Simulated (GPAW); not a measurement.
Mn3Al:

```
CELL_PARAMETERS angstrom
0.00000 2.85803 2.85803
2.85803 0.00000 2.85803
2.85803 2.85803 0.00000
ATOMIC_POSITIONS crystal
Mn 0.00000 0.00000 0.00000
Mn 0.25000 0.25000 0.25000
Mn 0.75000 0.75000 0.75000
Al 0.50000 0.50000 0.50000
```

The cell comes from a database or a generator and needn't be the stable form of this composition.

Base run:

- Program: GPAW 26.7.0
- Functional: PBEsol
- Potentials or basis: PAW data sets generated in the run's folder for this functional
- Cutoff: 600 eV
- Basis: pw
- k mesh: 7 × 7 × 7
- Occupations: fermi-dirac, width 0.05 eV
- Spin: collinear spin, ferromagnetic start
- Starting moments: [4.0, 4.0, 4.0, 0.0] μB
- Hubbard terms: Mn d U = 8 eV

Its results: pressure 78.7 GPa; net moment 12.31 μB per cell; site moments Mn +4.19, +4.08; Al -0.19 μB.

The run is repeated on the same cell with these changes: hubbard terms from Mn d U = 8 eV to Mn d U = 6 eV. What comes out?

Pressure 69.3 GPa; net moment 11.97 μB per cell; site moments Mn +4.09, +3.91; Al -0.17 μB.

Caveats: the pressure on the cell as given is tens of GPa; the U is typed as a test and isn't derived for this compound.

Two timed runs behind this (PBEsol+U band structure; inputs of 4 atoms) took 4.2 min of wall time each, on one thread of Arm Neoverse V2. The hosts were shared with other jobs.
